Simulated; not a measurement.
# CrMoO4: magnetic order and moments, part 2 of 2

Aim, for CrMoO4: sweep the held total moment.

DFT PBEsol, scalar-relativistic, plane waves, PAW. Earlier steps stand in the parts before.

### 9 Held total moment set to 6 μB

input.yaml

```yaml
crystal:
  lattice:
    - [3.2227301523, -3.3324536903, 0.0]
    - [3.2227301523, 3.3324536903, 0.0]
    - [0.0, 0.0, 2.91244789]
  atoms:
    - { symbol: Cr, position: [0.0, 0.0, 0.0] }
    - { symbol: Mo, position: [0.5, 0.5, 0.5] }
    - { symbol: O, position: [0.20414779, 0.20414779, 0.5] }
    - { symbol: O, position: [0.79585221, 0.79585221, 0.5] }
    - { symbol: O, position: [0.29479298, 0.70520702, 0.0] }
    - { symbol: O, position: [0.70520702, 0.29479298, 0.0] }
basis:
  ecutwfc: 420
kpoints:
  mp_grid: { grid: [8, 8, 12] }
hamiltonian:
  xc: pbesol
scf:
  occupations: { method: gaussian, width: 0.1 }
  lower_state_search: "off"
output:
  forces: true
  stress: true
  eigenvalues: true
magnetization:
  spin_polarized: true
  initial_magnetization: 6.0
  spin_locking: { lock_magnetization: hard }
```

On the command line:

```sh
$ dft run input.yaml --threads 1 --pin off --max-ram 2560MiB --backend cpu --events-out ev --progress --plain --runs-dir out
```

The program printed, shortened:

```text
[...]
SCF converged after 14 iterations
Stability checked in part: among states of this total moment the steps that led to this state did not find it unstable. No probe was made; neither looks for a lower state of another moment (fixed_total_moment; see scf.lower_state_search)
an eigenvalue changed by more than its tolerance at an iteration that met the thresholds in force, so the SCF went on 1 time: the last check found none over its tolerance
Magnetization: 6.0000 μB (29.0000 up, 23.0000 down)
Absolute magnetization: 6.0016 μB (∫|ρ↑−ρ↓|, with the PAW one-centre terms)
Spin contamination: 0.0136 ħ² per cell (⟨S²⟩ above its minimum at these occupations)
Per-site moments (μB) at R_I (Å): [(2.434939013495085, 0.8095923339345094), (0.8846355741292077, 0.7865977661780628), (0.26888822828718584, 0.7865977661780631), (0.268888228287186, 0.7865977661780628), (0.32918565907948427, 0.8104667621123156), (0.3291856590794843, 0.8104667621123156)]
Free energy (F): -10488.343678 eV
[...]
E sigma→0 (E₀):  -10488.332967 eV
Entropy (-TS):   -0.021422 eV (-3.570 meV/atom)
Fermi energy:    11.184274 (↑ 13.134776, ↓ 9.233772) eV
[...]
--- Forces (eV/Å), atoms counted from 1 ---
  atom   1  Cr    -0.00000000     0.00000000     0.00000000
  atom   2  Mo    -0.00000000     0.00000000     0.00000000
  atom   3  O     -1.51219973     0.00000000     0.00000000
  atom   4  O      1.51219973     0.00000000     0.00000000
  atom   5  O      0.00000000     0.84299827     0.00000000
  atom   6  O      0.00000000    -0.84299827     0.00000000
[...]
--- Stress (GPa, compression-positive) ---
       16.364001       0.000000       0.000000
        0.000000       7.009553       0.000000
        0.000000       0.000000      14.288552
  P = ⅓ Tr σ = 12.5540 GPa (125.540 kbar)
--- Band table (eV; the first three rows and the last of 294) ---
[...]
```

It took 55 s on 1 thread of Arm Neoverse V1, shared host; peak memory 0.64 GiB.

Read-out: -1748.0555 eV/atom at zero smearing, pressure 12.55 GPa, largest force 1.512 eV/Å and no gap on the mesh. Site moments in spheres: Cr +2.43, Mo +0.88, O +0.27 (×2), O +0.33 (×2) μB; cell moment 6.00 μB.

### 10 Held total moment set to 7 μB

Changes to input.yaml since step 9:

```diff
@@ -27,3 +27,3 @@
   spin_polarized: true
-  initial_magnetization: 6.0
+  initial_magnetization: 7.0
   spin_locking: { lock_magnetization: hard }
```

On the command line:

```sh
$ dft run input.yaml --threads 1 --pin off --max-ram 2560MiB --backend cpu --events-out ev --progress --plain --runs-dir out
```

The program printed, shortened:

```text
[...]
SCF converged after 13 iterations
Stability checked in part: among states of this total moment the steps that led to this state did not find it unstable. No probe was made; neither looks for a lower state of another moment (fixed_total_moment; see scf.lower_state_search)
Magnetization: 7.0000 μB (29.5000 up, 22.5000 down)
Absolute magnetization: 7.0006 μB (∫|ρ↑−ρ↓|, with the PAW one-centre terms)
Spin contamination: 0.0119 ħ² per cell (⟨S²⟩ above its minimum at these occupations)
Per-site moments (μB) at R_I (Å): [(2.4975828861288236, 0.8095923339345094), (1.063374928624243, 0.7865977661780628), (0.4149743397229702, 0.7865977661780631), (0.41497433972297015, 0.7865977661780628), (0.43226434161433447, 0.8104667621123156), (0.4322643416143345, 0.8104667621123156)]
Free energy (F): -10486.247379 eV
[...]
E sigma→0 (E₀):  -10486.237734 eV
Entropy (-TS):   -0.019289 eV (-3.215 meV/atom)
Fermi energy:    11.348184 (↑ 13.618195, ↓ 9.078173) eV
[...]
--- Forces (eV/Å), atoms counted from 1 ---
  atom   1  Cr     0.00000000     0.00000000     0.00000000
  atom   2  Mo     0.00000000     0.00000000     0.00000000
  atom   3  O     -2.16188947     0.00000000     0.00000000
  atom   4  O      2.16188947     0.00000000     0.00000000
  atom   5  O      0.00000000     1.31655898     0.00000000
  atom   6  O      0.00000000    -1.31655898     0.00000000
[...]
--- Stress (GPa, compression-positive) ---
       28.804836       0.000000       0.000000
        0.000000      11.187822       0.000000
        0.000000       0.000000      23.833937
  P = ⅓ Tr σ = 21.2755 GPa (212.755 kbar)
--- Band table (eV; the first three rows and the last of 294) ---
[...]
```

Wall time 47 s (1 thread of Arm Neoverse V1, shared host); peak memory 0.65 GiB.

This run gives -1747.7063 eV/atom at zero smearing, pressure 21.28 GPa, largest force 2.162 eV/Å and no gap on the mesh. Site moments in spheres: Cr +2.50, Mo +1.06, O +0.41 (×2), O +0.43 (×2) μB; cell moment 7.00 μB.

### 11 Held total moment: 8 μB

Changes to input.yaml since step 10:

```diff
@@ -27,3 +27,3 @@
   spin_polarized: true
-  initial_magnetization: 7.0
+  initial_magnetization: 8.0
   spin_locking: { lock_magnetization: hard }
```

On the command line:

```sh
$ dft run input.yaml --threads 1 --pin off --max-ram 2560MiB --backend cpu --events-out ev --progress --plain --runs-dir out
```

The program printed, shortened:

```text
[...]
SCF converged after 13 iterations
Stability checked in part: among states of this total moment the steps that led to this state did not find it unstable. No probe was made; neither looks for a lower state of another moment (fixed_total_moment; see scf.lower_state_search)
Magnetization: 8.0000 μB (30.0000 up, 22.0000 down)
Absolute magnetization: 8.0003 μB (∫|ρ↑−ρ↓|, with the PAW one-centre terms)
Spin contamination: 0.0116 ħ² per cell (⟨S²⟩ above its minimum at these occupations)
Per-site moments (μB) at R_I (Å): [(2.587205660175229, 0.8095923339345094), (1.2361581135322666, 0.7865977661780628), (0.5287907564286722, 0.7865977661780631), (0.528790756428672, 0.7865977661780628), (0.5519617194946519, 0.8104667621123156), (0.5519617194946516, 0.8104667621123156)]
Free energy (F): -10483.779837 eV
[...]
E sigma→0 (E₀):  -10483.769599 eV
Entropy (-TS):   -0.020477 eV (-3.413 meV/atom)
Fermi energy:    11.579851 (↑ 14.244247, ↓ 8.915456) eV
[...]
--- Forces (eV/Å), atoms counted from 1 ---
  atom   1  Cr    -0.00000000     0.00000000     0.00000000
  atom   2  Mo    -0.00000000     0.00000000     0.00000000
  atom   3  O     -2.46897234     0.00000000     0.00000000
  atom   4  O      2.46897234     0.00000000     0.00000000
  atom   5  O      0.00000000     1.80794590     0.00000000
  atom   6  O      0.00000000    -1.80794590     0.00000000
[...]
--- Stress (GPa, compression-positive) ---
       39.221060       0.000000       0.000000
        0.000000      17.346377       0.000000
        0.000000       0.000000      37.188368
  P = ⅓ Tr σ = 31.2519 GPa (312.519 kbar)
--- Band table (eV; the first three rows and the last of 294) ---
[...]
```

Run time: 49 s. Hardware: 1 thread of Arm Neoverse V1, shared host; peak memory 0.65 GiB.

This run gives -1747.2949 eV/atom at zero smearing, pressure 31.25 GPa, largest force 2.469 eV/Å and no gap on the mesh. Site moments in spheres: Cr +2.59, Mo +1.24, O +0.53 (×2), O +0.55 (×2) μB; cell moment 8.00 μB.

### 12 What the held total moment changes

The total moment of the cell is held at each value, at fixed atoms.

| held moment (μB/cell) | energy above the lowest (meV/atom) | pressure (GPa) |
| --- | --- | --- |
| 0.00 | 137 | -8.9 |
| 1.00 | 80.1 | -5.2 |
| 2.00 | 27.8 | -4.6 |
| 3.00 | 0.00 | -3.8 |
| 4.00 | 30.0 | -1.8 |
| 5.00 | 267 | 4.8 |
| 6.00 | 566 | 12.6 |
| 7.00 | 915 | 21.3 |
| 8.00 | 1326 | 31.3 |

### 13 Summary of results

This closing draws on all 2 parts.

```
                    quantity         value
held moment of lowest energy  3.00 μB/cell
```

In words: The energy is lowest at 3.00 μB per cell on this grid, 137 meV/atom under the state without net moment. The pressure climbs by 40.2 GPa from the first to the last point: a larger moment wants a larger cell. The listed cell is far from this method's equilibrium (-3.5 GPa, forces up to 0.53 eV/Å), so its values are not those of the relaxed crystal.
